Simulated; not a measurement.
# Ge⁺ in [Ar] 3d10 4s2 4p1: an all-electron calculation

What are the levels of the germanium ion Ge+, how large are its shells, and how does its energy divide?

Method: scalar-relativistic Kohn-Sham, exchange-only PBE, spin-polarised, spherical densities, finite nucleus; open shells are filled with parallel spins first. Code: a radial shooting solver on a logarithmic mesh, Libxc functionals.

**1. The system**

| Property | Result |
| --- | --- |
| element | germanium (Z = 32) |
| charge | +1 |
| electrons | 31 |
| configuration | [Ar] 3d10 4s2 4p1 |
| nuclear rms radius | 4.0742 fm |

The outer shells:

Ge⁺
```
[Ar] core
3d [↑↓][↑↓][↑↓][↑↓][↑↓]
4s [↑↓]
4p [↑ ][  ][  ]
```

**2. The calculation**

Input:

```text
Z 32
configuration [Ar] 3d10 4s2 4p1 5s0 4d0
relativity scalar-relativistic
functional pbe,
spin polarised
nucleus finite rms 4.0742 fm
c 137.035999084
```

**Question.** What will this run give?

**Answer**, as computed:

```
                        quantity                   value
                    total energy     -2097.07784 hartree
exchange-correlation share of it                  3.71 %
                            −T/E                  1.0188
          highest occupied level       4p up, -10.994 eV
    most extended occupied level  4p up, <r> = 2.60 bohr
 radius at density 0.001 e/bohr³               3.97 bohr
    maxima of the radial density                       3
         ionisation energy, NIST        15.935 (exp.) eV
```

**Reading.** The radial density shows 3 maxima for 4 occupied principal shells; where shells overlap, one shows as a shoulder or not at all. −T/E is 1.019: with relativity the kinetic term as defined here no longer equals −E. Minus the highest eigenvalue, 10.994 eV, is 69 % of the tabulated ionisation energy (15.935 eV); the potential of a semilocal functional falls off too fast, so its top eigenvalue is too shallow. Open shells are spherical and high-spin; term and fine-structure splittings are not resolved.

**Sources of the measured values.**

NIST reports: ionisation energy of Ge⁺ 15.9346 eV.

Time and hardware: the run behind this needed 0.26 s of wall time on one thread (processor not recorded).
